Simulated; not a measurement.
# Zr3Si: symmetry broken, then relaxed, part 2 of 3

This session takes Zr3Si and sets out to relax the cell and disturb the structure and relax it again.

DFT PBEsol, scalar-relativistic, plane waves, PAW.

### Step 3. Relaxing cell and atoms

Input file input.yaml:

```yaml
crystal:
  lattice:
    - [6.1173840222, 0.0, 0.0]
    - [-3.0586920111, 5.2978099679, 0.0]
    - [0.0, 0.0, 4.971086]
  atoms:
    - { symbol: Zr, position: [0.345469, 0.1727345, 0.75] }
    - { symbol: Zr, position: [0.8272655, 0.1727345, 0.75] }
    - { symbol: Zr, position: [0.8272655, 0.654531, 0.75] }
    - { symbol: Zr, position: [0.654531, 0.8272655, 0.25] }
    - { symbol: Zr, position: [0.1727345, 0.8272655, 0.25] }
    - { symbol: Zr, position: [0.1727345, 0.345469, 0.25] }
    - { symbol: Si, position: [0.66666667, 0.33333333, 0.25] }
    - { symbol: Si, position: [0.33333333, 0.66666667, 0.75] }
basis:
  ecutwfc: 420
kpoints:
  mp_grid: { grid: [6, 6, 8] }
hamiltonian:
  xc: pbesol
scf:
  occupations: { method: gaussian, width: 0.1 }
output:
  forces: true
  stress: true
  eigenvalues: true
relax:
  adjacent_minimum: "off"
  f_tol: 0.005
  max_steps: 80
  cell: { stress_tol: 0.05 }
```

The run is started by

```bash
$ dft run input.yaml --threads 2 --pin off --max-ram 5120MiB --backend cpu --events-out ev --progress --plain --runs-dir out
```

Standard output:

```text
Warning: RAYON_NUM_THREADS=2 ignored (pool sized by the plan → 2); use --threads N
Engine: dft, x86_64-unknown-linux-gnu
Pseudopotentials: kind: paw
Pseudopotential: Zr, paw, valence charge 12, recommended cutoff 420 eV (normal), Zr.paw
Pseudopotential: Si, paw, valence charge 4, recommended cutoff 420 eV (normal), Si.paw
Functional definition: PBEsol
  exchange = pbesol_x
  correlation = pbesol_c
Crystal: 8 atoms, lattice volume = 161.107 Å³
Basis set: ecut = 420 eV, 3167 PW (Γ), exchange–correlation on 90×90×72 points (8 copies of the dense FFT grid, shifted against one another)
Bands: 48, of which v1, the nominal top of the filled ones, is band 40 counted from 1 (39 counted from 0)
Symmetry: 24 space group operations
Space group: P63/mmc (ITA 194), of the structure as read, at distance tolerance 5.4e-5 Å
k-points: 35 of 288
Non-local potential: Zr, projectors of the file, l = 0: 3, l = 1: 2, l = 2: 2, l = 3: 2
Non-local potential: Si, projectors of the file, l = 0: 2, l = 1: 2, l = 2: 2
PAW form: soft (Blöchl's): semilocal exchange-correlation on the pseudo side does not see the compensation charge
PAW frozen core: Zr, regenerated for the run's functional, and the local potential with it (the file was generated under x = pbe(κ = 0.804, μ = 0.2195149727645171), c = pbe(β = 0.06672455060314922))
PAW frozen core: Si, regenerated for the run's functional, and the local potential with it (the file was generated under x = pbe(κ = 0.804, μ = 0.2195149727645171), c = pbe(β = 0.06672455060314922))
PAW one-centre angular grid: Zr, 590 points (default); XC on 64 Gauss nodes
PAW one-centre angular grid: Si, 110 points (default); XC on 64 Gauss nodes
Initial density: superposition of atomic densities (neutral atoms: chi_scale 0, normalization atom), corrected by the library's trained network
Initial wavefunctions: pseudopotential atomic-orbital guess
Functional: x = pbesol(κ = 0.804, μ = 0.12345679012345678), c = pbesol(β = 0.046)
SCF iter   1: F=—  HF=-26018.080289 eV  |F-HF|=—  |Δ(HF+E_count)|=         —  Δρ=5.17e-3  dr2=2.72e-2  ethr=1.77e-3  ⟨swp⟩=6.5  Hψ=6794  notcnv=0
preconditioner: auto → Kerker (q_TF=auto, 2.428 Å⁻¹)  [metal: Δε(μ)=0.008 eV  Ē_g=3.804 eV  σ=0.100 eV  W_gap=0.05  n_scr=44 (ndim 8)  ℏωp=16.5 eV  f_vac=0.000  D(μ)=7.05/eV (n_scr^D=70)]
SCF iter   2: F=—  HF=-26018.075504 eV  |F-HF|=—  |Δ(HF+E_count)|=   4.79e-3  Δρ=3.07e-3  dr2=1.09e-2  ethr=3.40e-5  ⟨swp⟩=1.3  Hψ=2076  notcnv=0
SCF iter   3: F=—  HF=-26018.073071 eV  |F-HF|=—  |Δ(HF+E_count)|=   2.43e-3  Δρ=3.23e-4  dr2=1.10e-4  ethr=1.36e-5  ⟨swp⟩=2.0  Hψ=2196  notcnv=0
SCF iter   4: F=—  HF=-26018.073051 eV  |F-HF|=—  |Δ(HF+E_count)|=   1.99e-5  Δρ=8.53e-5  dr2=8.69e-6  ethr=1.37e-7  ⟨swp⟩=2.0  Hψ=3019  notcnv=0
SCF iter   5: F=—  HF=-26018.073163 eV  |F-HF|=—  |Δ(HF+E_count)|=   1.12e-4  Δρ=1.94e-5  dr2=4.50e-7  ethr=1.09e-8  ⟨swp⟩=1.0  Hψ=1636  notcnv=0
SCF iter   6: F=-26018.073163 eV  HF=-26018.073163 eV  |F-HF|=5.71e-9  |Δ(HF+E_count)|=   1.07e-8  Δρ=2.58e-6  dr2=1.15e-8  ethr=1.25e-10  ⟨swp⟩=8.2  Hψ=6972  notcnv=0
SCF 1 converged in 6 iterations: F = -26018.073163 eV  dr2 = 1.15e-8
relax step   1: F+E_penalty+E_count = -26018.07316309 eV  Δ(F+E_penalty+E_count) = +0.000e0 eV  max|allowed force component| = 6.144e-2 eV/Å  Δτ_max = 0.0000 Å  P = -4.872 GPa  Ω = 161.107 Å³  (6 SCF iters, dr2 threshold 1.00e-7 eV, accepted)
Crystal: 8 atoms, lattice volume = 141.848 Å³
Basis set: ecut = 420 eV, 2799 PW (Γ), exchange–correlation on 90×90×72 points (8 copies of the dense FFT grid, shifted against one another)
Initial density: handed on by an earlier stage of this run
Initial wavefunctions: those handed on with the density
iter 1 solved again at ethr=2.75e-4 eV; its pass at ethr=3.10e-3 eV (dr2=2.20e-1 eV) is discarded
SCF iter   1: F=—  HF=-26017.773279 eV  |F-HF|=—  |Δ(HF+E_count)|=         —  Δρ=6.62e-3  dr2=2.20e-1  ethr=2.75e-4  ⟨swp⟩=1.0  Hψ=7860  notcnv=0
preconditioner: auto → Kerker (q_TF=auto, 2.480 Å⁻¹)  [metal: Δε(μ)=0.024 eV  Ē_g=4.109 eV  σ=0.100 eV  W_gap=0.14  n_scr=32 (ndim 8)  ℏωp=17.6 eV  f_vac=0.000  D(μ)=5.70/eV (n_scr^D=46)]
SCF iter   2: F=—  HF=-26017.741799 eV  |F-HF|=—  |Δ(HF+E_count)|=   3.15e-2  Δρ=3.92e-3  dr2=8.32e-2  ethr=2.75e-4  ⟨swp⟩=1.1  Hψ=1685  notcnv=0
SCF iter   3: F=—  HF=-26017.722385 eV  |F-HF|=—  |Δ(HF+E_count)|=   1.94e-2  Δρ=4.81e-4  dr2=2.78e-4  ethr=1.04e-4  ⟨swp⟩=2.0  Hψ=2239  notcnv=0
SCF iter   4: F=—  HF=-26017.722424 eV  |F-HF|=—  |Δ(HF+E_count)|=   3.87e-5  Δρ=9.01e-5  dr2=1.73e-5  ethr=3.47e-7  ⟨swp⟩=2.0  Hψ=3121  notcnv=0
SCF iter   5: F=-26017.722419 eV  HF=-26017.722419 eV  |F-HF|=2.94e-7  |Δ(HF+E_count)|=   4.36e-6  Δρ=2.05e-5  dr2=5.76e-7  ethr=1.00e-9  ⟨swp⟩=5.9  Hψ=7976  notcnv=0
the search or the solves at the SCF's close seem to have found levels that the self-consistency loop had missed (the run counts 1). By its estimate they hold under 1e-12 electrons; where the run keeps them, the occupations were computed again with them
SCF 2 converged in 5 iterations: F = -26017.722419 eV  dr2 = 5.76e-7
relax step   2: F+E_penalty+E_count = -26017.72241914 eV  Δ(F+E_penalty+E_count) = +3.507e-1 eV  max|allowed force component| = 6.394e-1 eV/Å  Δτ_max = 0.0346 Å  P = +11.632 GPa  Ω = 141.848 Å³  energy of the carried Pulay correction = +2.519e-3 eV  (5 SCF iters, dr2 threshold 8.00e-7 eV, rejected (line search))
Crystal: 8 atoms, lattice volume = 154.953 Å³
Basis set: ecut = 420 eV, 2975 PW (Γ), exchange–correlation on 90×90×72 points (8 copies of the dense FFT grid, shifted against one another)
iter 1 solved again at ethr=2.16e-4 eV; its pass at ethr=3.10e-3 eV (dr2=1.73e-1 eV) is discarded
SCF iter   1: F=—  HF=-26018.224526 eV  |F-HF|=—  |Δ(HF+E_count)|=         —  Δρ=5.37e-3  dr2=1.75e-1  ethr=2.16e-4  ⟨swp⟩=1.0  Hψ=7559  notcnv=0
preconditioner: auto → Kerker (q_TF=auto, 2.444 Å⁻¹)  [metal: Δε(μ)=0.004 eV  Ē_g=3.925 eV  σ=0.100 eV  W_gap=0.02  n_scr=32 (ndim 8)  ℏωp=16.9 eV  f_vac=0.000  D(μ)=6.93/eV (n_scr^D=70)]
SCF iter   2: F=—  HF=-26018.199931 eV  |F-HF|=—  |Δ(HF+E_count)|=   2.46e-2  Δρ=3.22e-3  dr2=6.89e-2  ethr=2.16e-4  ⟨swp⟩=1.2  Hψ=1686  notcnv=0
SCF iter   3: F=—  HF=-26018.184142 eV  |F-HF|=—  |Δ(HF+E_count)|=   1.58e-2  Δρ=4.37e-4  dr2=2.81e-4  ethr=8.61e-5  ⟨swp⟩=2.0  Hψ=2231  notcnv=0
SCF iter   4: F=—  HF=-26018.184118 eV  |F-HF|=—  |Δ(HF+E_count)|=   2.39e-5  Δρ=8.12e-5  dr2=2.47e-5  ethr=3.51e-7  ⟨swp⟩=2.0  Hψ=2280  notcnv=0
SCF iter   5: F=—  HF=-26018.184096 eV  |F-HF|=—  |Δ(HF+E_count)|=   2.17e-5  Δρ=1.97e-5  dr2=5.80e-7  ethr=3.09e-8  ⟨swp⟩=2.0  Hψ=2171  notcnv=0
SCF iter   6: F=—  HF=-26018.184239 eV  |F-HF|=—  |Δ(HF+E_count)|=   1.43e-4  Δρ=2.89e-6  dr2=1.01e-8  ethr=7.25e-10  ⟨swp⟩=2.2  Hψ=2858  notcnv=0
SCF iter   7: F=—  HF=-26018.184239 eV  |F-HF|=—  |Δ(HF+E_count)|=   1.79e-9  Δρ=4.61e-7  dr2=2.29e-10  ethr=1.26e-11  ⟨swp⟩=2.1  Hψ=3031  notcnv=0
SCF iter   8: F=-26018.184239 eV  HF=-26018.184239 eV  |F-HF|=1.82e-11  |Δ(HF+E_count)|=  7.28e-12  Δρ=9.62e-8  dr2=8.71e-12  ethr=1.00e-12  ⟨swp⟩=5.3  Hψ=5723  notcnv=0
SCF 3 converged in 8 iterations: F = -26018.184239 eV  dr2 = 8.71e-12
relax step   3: F+E_penalty+E_count = -26018.18423893 eV  Δ(F+E_penalty+E_count) = -1.111e-1 eV  max|allowed force component| = 2.022e-2 eV/Å  Δτ_max = 0.0052 Å  P = -0.687 GPa  Ω = 154.953 Å³  energy of the carried Pulay correction = +7.714e-4 eV  (8 SCF iters, accepted)
Crystal: 8 atoms, lattice volume = 153.981 Å³
Basis set: ecut = 420 eV, 2951 PW (Γ), exchange–correlation on 90×90×72 points (8 copies of the dense FFT grid, shifted against one another)
iter 1 solved again at ethr=1.18e-7 eV; its pass at ethr=3.10e-3 eV (dr2=9.41e-5 eV) is discarded
SCF iter   1: F=—  HF=-26018.186653 eV  |F-HF|=—  |Δ(HF+E_count)|=         —  Δρ=2.68e-4  dr2=1.27e-4  ethr=1.18e-7  ⟨swp⟩=2.8  Hψ=7572  notcnv=0
preconditioner: auto → Kerker (q_TF=auto, 2.446 Å⁻¹)  [metal: Δε(μ)=0.020 eV  Ē_g=3.917 eV  σ=0.100 eV  W_gap=0.11  n_scr=32 (ndim 8)  ℏωp=16.9 eV  f_vac=0.000  D(μ)=6.96/eV (n_scr^D=70)]
SCF iter   2: F=—  HF=-26018.186608 eV  |F-HF|=—  |Δ(HF+E_count)|=   4.47e-5  Δρ=1.56e-4  dr2=4.62e-5  ethr=1.18e-7  ⟨swp⟩=1.1  Hψ=1682  notcnv=0
SCF iter   3: F=-26018.186593 eV  HF=-26018.186593 eV  |F-HF|=3.95e-8  |Δ(HF+E_count)|=   1.52e-5  Δρ=1.53e-5  dr2=2.75e-7  ethr=1.00e-9  ⟨swp⟩=4.2  Hψ=7649  notcnv=0
SCF 4 converged in 3 iterations: F = -26018.186593 eV  dr2 = 2.75e-7
relax step   4: F+E_penalty+E_count = -26018.18659268 eV  Δ(F+E_penalty+E_count) = -2.354e-3 eV  max|allowed force component| = 1.302e-2 eV/Å  Δτ_max = 0.0001 Å  P = +0.043 GPa  Ω = 153.981 Å³  energy of the carried Pulay correction = +8.961e-4 eV  (3 SCF iters, dr2 threshold 8.00e-7 eV, accepted)
Crystal: 8 atoms, lattice volume = 154.019 Å³
iter 1 solved again at ethr=3.64e-8 eV; its pass at ethr=3.10e-3 eV (dr2=2.91e-5 eV) is discarded
SCF iter   1: F=—  HF=-26018.186673 eV  |F-HF|=—  |Δ(HF+E_count)|=         —  Δρ=8.95e-5  dr2=3.30e-5  ethr=3.64e-8  ⟨swp⟩=2.2  Hψ=7169  notcnv=0
preconditioner: auto → Kerker (q_TF=auto, 2.446 Å⁻¹)  [metal: Δε(μ)=0.021 eV  Ē_g=3.918 eV  σ=0.100 eV  W_gap=0.12  n_scr=32 (ndim 8)  ℏωp=16.9 eV  f_vac=0.000  D(μ)=6.96/eV (n_scr^D=70)]
SCF iter   2: F=—  HF=-26018.186648 eV  |F-HF|=—  |Δ(HF+E_count)|=   2.48e-5  Δρ=5.26e-5  dr2=1.15e-5  ethr=3.64e-8  ⟨swp⟩=1.6  Hψ=1717  notcnv=0
SCF iter   3: F=—  HF=-26018.186645 eV  |F-HF|=—  |Δ(HF+E_count)|=   3.12e-6  Δρ=6.14e-6  dr2=1.47e-7  ethr=1.44e-8  ⟨swp⟩=2.0  Hψ=2127  notcnv=0
SCF iter   4: F=-26018.186645 eV  HF=-26018.186645 eV  |F-HF|=1.60e-9  |Δ(HF+E_count)|=   6.15e-8  Δρ=1.62e-6  dr2=3.84e-9  ethr=5.20e-11  ⟨swp⟩=4.1  Hψ=5143  notcnv=0
SCF 5 converged in 4 iterations: F = -26018.186645 eV  dr2 = 3.84e-9
relax step   5: F+E_penalty+E_count = -26018.18664463 eV  Δ(F+E_penalty+E_count) = -5.195e-5 eV  max|allowed force component| = 3.917e-3 eV/Å  Δτ_max = 0.0004 Å  P = +0.010 GPa  Ω = 154.019 Å³  energy of the carried Pulay correction = +8.911e-4 eV  (4 SCF iters, dr2 threshold 4.16e-8 eV, accepted)
Initial wavefunctions: pseudopotential atomic-orbital guess (no wavefunctions were taken with the density)
iter 1 solved again at ethr=1.33e-7 eV; its pass at ethr=3.10e-3 eV (dr2=1.06e-4 eV) is discarded
SCF iter   1: F=—  HF=-26018.185702 eV  |F-HF|=—  |Δ(HF+E_count)|=         —  Δρ=3.77e-5  dr2=2.58e-7  ethr=1.33e-7  ⟨swp⟩=3.3  Hψ=11822  notcnv=0
preconditioner: auto → Kerker (q_TF=auto, 2.446 Å⁻¹)  [metal: Δε(μ)=0.021 eV  Ē_g=3.917 eV  σ=0.100 eV  W_gap=0.12  n_scr=32 (ndim 8)  ℏωp=16.9 eV  f_vac=0.000  D(μ)=6.96/eV (n_scr^D=70)]
SCF iter   2: F=—  HF=-26018.185819 eV  |F-HF|=—  |Δ(HF+E_count)|=   1.17e-4  Δρ=1.98e-5  dr2=6.97e-8  ethr=3.23e-10  ⟨swp⟩=2.6  Hψ=2952  notcnv=0
SCF iter   3: F=—  HF=-26018.185819 eV  |F-HF|=—  |Δ(HF+E_count)|=   1.08e-7  Δρ=8.00e-7  dr2=4.11e-10  ethr=8.72e-11  ⟨swp⟩=2.9  Hψ=3057  notcnv=0
SCF iter   4: F=-26018.185819 eV  HF=-26018.185819 eV  |F-HF|=1.82e-11  |Δ(HF+E_count)|=  5.46e-11  Δρ=1.05e-7  dr2=1.60e-11  ethr=1.00e-12  ⟨swp⟩=5.7  Hψ=5692  notcnv=0
SCF 6 converged in 4 iterations: F = -26018.185819 eV  dr2 = 1.60e-11
relax step   6: F+E_penalty+E_count = -26018.18581905 eV  Δ(F+E_penalty+E_count) = +8.256e-4 eV  max|allowed force component| = 3.819e-3 eV/Å  Δτ_max = 0.0000 Å  P = +0.007 GPa  Ω = 154.019 Å³  stress off target by 3.82e-2 GPa  SCF on the basis re-selected at this cell (its energy is not comparable with the rows above)  (4 SCF iters)
basis re-selected at this cell: Δ(F+E_penalty+E_count) = +8.256e-4 eV, ΔP = -0.003 GPa vs the last step (what re-selecting the basis moved, of the pressure what is left beyond the Pulay correction that the steps carried, after the strain that the cell walked since its last selection, with what the two solves' SCF thresholds leave and, on support functions, any second-order correction that the steps lacked; it is no measure of the basis error at this ecutwfc). This SCF's stress stands 3.82e-2 GPa from its target on what of the cell is left free (relax.cell.stress_tol is 5.00e-2 GPa) and its largest allowed force component is 3.82e-3 eV/Å (relax.f_tol is 5.00e-3 eV/Å): within both
SCF converged after 4 iterations
Free energy (F): -26018.185819 eV
Harris-Foulkes:  -26018.185819 eV  (|F-HF|=1.82e-11)
Internal energy: -26018.151004 eV  (E = F + TS)
E sigma→0 (E₀):  -26018.168411 eV
Entropy (-TS):   -0.034815 eV (-4.352 meV/atom)
Fermi energy:    14.636496 eV
--- Per-component energies (eV) ---
  E_band       = -449.822040
  E_kinetic    = 2095.137861
  E_local      = -3834.186847  (includes V_loc(G=0)·N_el)
  E_nonlocal   = 544.986861
  E_hartree    = 1242.991660
  E_xc         = -1078.566699
  E_vxc        = -1244.547255  (∫ρ·V_xc dr)
  E_paw        = -18400.493616  (= ΣΔE_a)
  E_vpaw       = -497.196081  (= ΣTr[D̂ρ^β])
  E_aug_tail   = 0.000156  (compensation charges beyond the density's cutoff)
  E_ewald      = -6589.077824
  E_core_change = 1.057444  (= ΣΔE_core)
  E_smearing   = -0.034815  (= −TS)
  E_closure    = -0.000000  (closes the sum)
  Σ components = -26018.185819   (vs F -26018.185819, Δ=0.00e0)
--- Forces (eV/Å), atoms counted from 1 ---
  atom   1  Zr     0.00330727     0.00190945     0.00000000
  atom   2  Zr    -0.00330727     0.00190945     0.00000000
  atom   3  Zr     0.00000000    -0.00381890     0.00000000
  atom   4  Zr    -0.00330727    -0.00190945     0.00000000
  atom   5  Zr     0.00330727    -0.00190945     0.00000000
  atom   6  Zr     0.00000000     0.00381890     0.00000000
  atom   7  Si    -0.00000000     0.00000000     0.00000000
  atom   8  Si    -0.00000000    -0.00000000     0.00000000
  max |Σ_I F_I| component: 6.65e-18 eV/Å
--- Stress (GPa, compression-positive) ---
       -0.008662       0.000000       0.000000
        0.000000      -0.008662       0.000000
        0.000000       0.000000       0.038238
  P = ⅓ Tr σ = 0.0070 GPa (0.070 kbar)
--- Band table (eV; the first three rows and the last of 35) ---
  k-point 0: bands = ["-33.8392", "-33.6612", "-33.6321", "-33.6321", "-33.5470", "-33.5470", "-12.6103", "-12.4397", "-12.3447", "-12.1954", "-12.1954", "-12.0876", "-12.0876", "-12.0000", "-12.0000", "-11.6915", "-11.5236", "-11.5236", "-11.4180", "-11.3301", "-11.2418", "-11.2418", "-11.2354", "-11.2354", "5.5893", "6.7696", "10.7613", "11.4305", "11.7921", "11.7921", "12.0423", "12.0423", "12.1638", "12.5144", "12.5149", "12.5149", "13.1121", "13.1121", "14.3543", "14.7843", "14.9979", "14.9979", "15.4273", "15.4342", "15.4342", "16.9346", "16.9346", "16.9374"]
  k-point 1: bands = ["-33.8325", "-33.6681", "-33.6289", "-33.6289", "-33.5502", "-33.5502", "-12.6056", "-12.4631", "-12.2948", "-12.2521", "-12.2521", "-12.1200", "-12.1200", "-11.9184", "-11.9184", "-11.6782", "-11.5125", "-11.5125", "-11.4543", "-11.3443", "-11.2429", "-11.2429", "-11.2350", "-11.2350", "5.6811", "6.7392", "10.9647", "11.1116", "11.8735", "11.8735", "12.0118", "12.0118", "12.0194", "12.5934", "12.5934", "12.7396", "13.0087", "13.0087", "14.2454", "14.9642", "14.9642", "15.0019", "15.4908", "15.4908", "15.5579", "16.7957", "17.0506", "17.0506"]
  k-point 2: bands = ["-33.8135", "-33.6876", "-33.6196", "-33.6196", "-33.5594", "-33.5594", "-12.5922", "-12.4952", "-12.3216", "-12.3216", "-12.1958", "-12.1958", "-12.1862", "-11.7790", "-11.7790", "-11.6402", "-11.5561", "-11.4959", "-11.4959", "-11.3847", "-11.2456", "-11.2456", "-11.2362", "-11.2362", "5.9229", "6.6710", "10.6263", "11.3328", "11.8031", "11.9552", "11.9552", "12.0554", "12.0554", "12.8131", "12.8131", "12.8510", "12.8510", "13.0809", "14.0612", "14.8223", "14.8223", "15.2735", "15.4307", "15.4307", "15.9443", "16.4762", "17.1411", "17.1411"]
  k-point 34: bands = ["-33.7003", "-33.7003", "-33.6414", "-33.6414", "-33.5897", "-33.5897", "-12.2971", "-12.2971", "-12.2286", "-12.2286", "-12.1022", "-12.1022", "-11.9265", "-11.9265", "-11.8442", "-11.8442", "-11.6587", "-11.6587", "-11.4967", "-11.4967", "-11.3996", "-11.3996", "-11.3184", "-11.3184", "7.0143", "7.0143", "10.3267", "10.3267", "11.2974", "11.2974", "12.1667", "12.1667", "12.5950", "12.5950", "13.8028", "13.8028", "13.9027", "13.9027", "14.0655", "14.0655", "15.0796", "15.0796", "15.4696", "15.4696", "15.8479", "15.8479", "16.2511", "16.2511"]
--- Relaxed structure (5 steps of the walk, 4 accepted, 1 SCFs on fresh bases) ---
  F+E_penalty+E_count = -26018.18581905 eV   max|allowed force component| = 3.819e-3 eV/Å   (the final SCF, on the basis selected at the relaxed cell)
  cell:  # Å, volume = 154.0191 Å³
    - [6.016666215359138, 1.4434791171673292e-34, 0.0]
    - [-3.008333107679569, 5.210585788592588, 0.0]
    - [0.0, 0.0, 4.912834521623262]
  atoms:
    - { symbol: Zr, position: [0.34458958239024806, 0.17229479119512403, 0.7499999999999999] }
    - { symbol: Zr, position: [0.8277052088048757, 0.17229479119512403, 0.7499999999999999] }
    - { symbol: Zr, position: [0.827705208804876, 0.6554104176097519, 0.7499999999999999] }
    - { symbol: Zr, position: [0.6554104176097518, 0.8277052088048759, 0.24999999999999997] }
    - { symbol: Zr, position: [0.172294791195124, 0.8277052088048759, 0.24999999999999997] }
    - { symbol: Zr, position: [0.17229479119512403, 0.34458958239024806, 0.24999999999999997] }
    - { symbol: Si, position: [0.6666666666666666, 0.3333333333333333, 0.24999999999999997] }
    - { symbol: Si, position: [0.3333333333333333, 0.6666666666666666, 0.7499999999999999] }
```

Wall time 28 s (2 threads of Intel Xeon 6975P-C (Granite Rapids), shared host); peak memory 0.63 GiB.

Step by step:

| step | E - E(step 1) (eV/cell) | largest force component (eV/Å) | pressure (GPa) | volume (Å³) |
| --- | --- | --- | --- | --- |
| 1 | 0.0000 | 0.0614 | -4.87 | 161.11 |
| 2 | 0.3507 | 0.6394 | 11.63 | 141.85 |
| 3 | -0.1111 | 0.0202 | -0.69 | 154.95 |
| 4 | -0.1134 | 0.0130 | 0.04 | 153.98 |
| 5 | -0.1135 | 0.0039 | 0.01 | 154.02 |
| 6 | -0.1127 | 0.0038 | 0.01 | 154.02 |

Step 1 is the start. Step 6 repeats the geometry before it on a plane-wave basis chosen anew for that cell, so its energy need not be comparable with the rows above. Step 2 was tried and not accepted.

|  | before | after | change |
| --- | --- | --- | --- |
| a (Å) | 6.117 | 6.017 | -1.6 % |
| b (Å) | 6.117 | 6.017 | -1.6 % |
| c (Å) | 4.971 | 4.913 | -1.2 % |
| volume (Å³/atom) | 20.14 | 19.25 | -4.4 % |
| shortest distance (Å) | 2.947 | 2.907 | -1.4 % |
| space group (0.01 Å) | P6_3/mmc | P6_3/mmc | same |

Forces and stress were held to the start's 24 operations: a distortion of lower symmetry was not tested.

(Continued in part 3 of 3.)
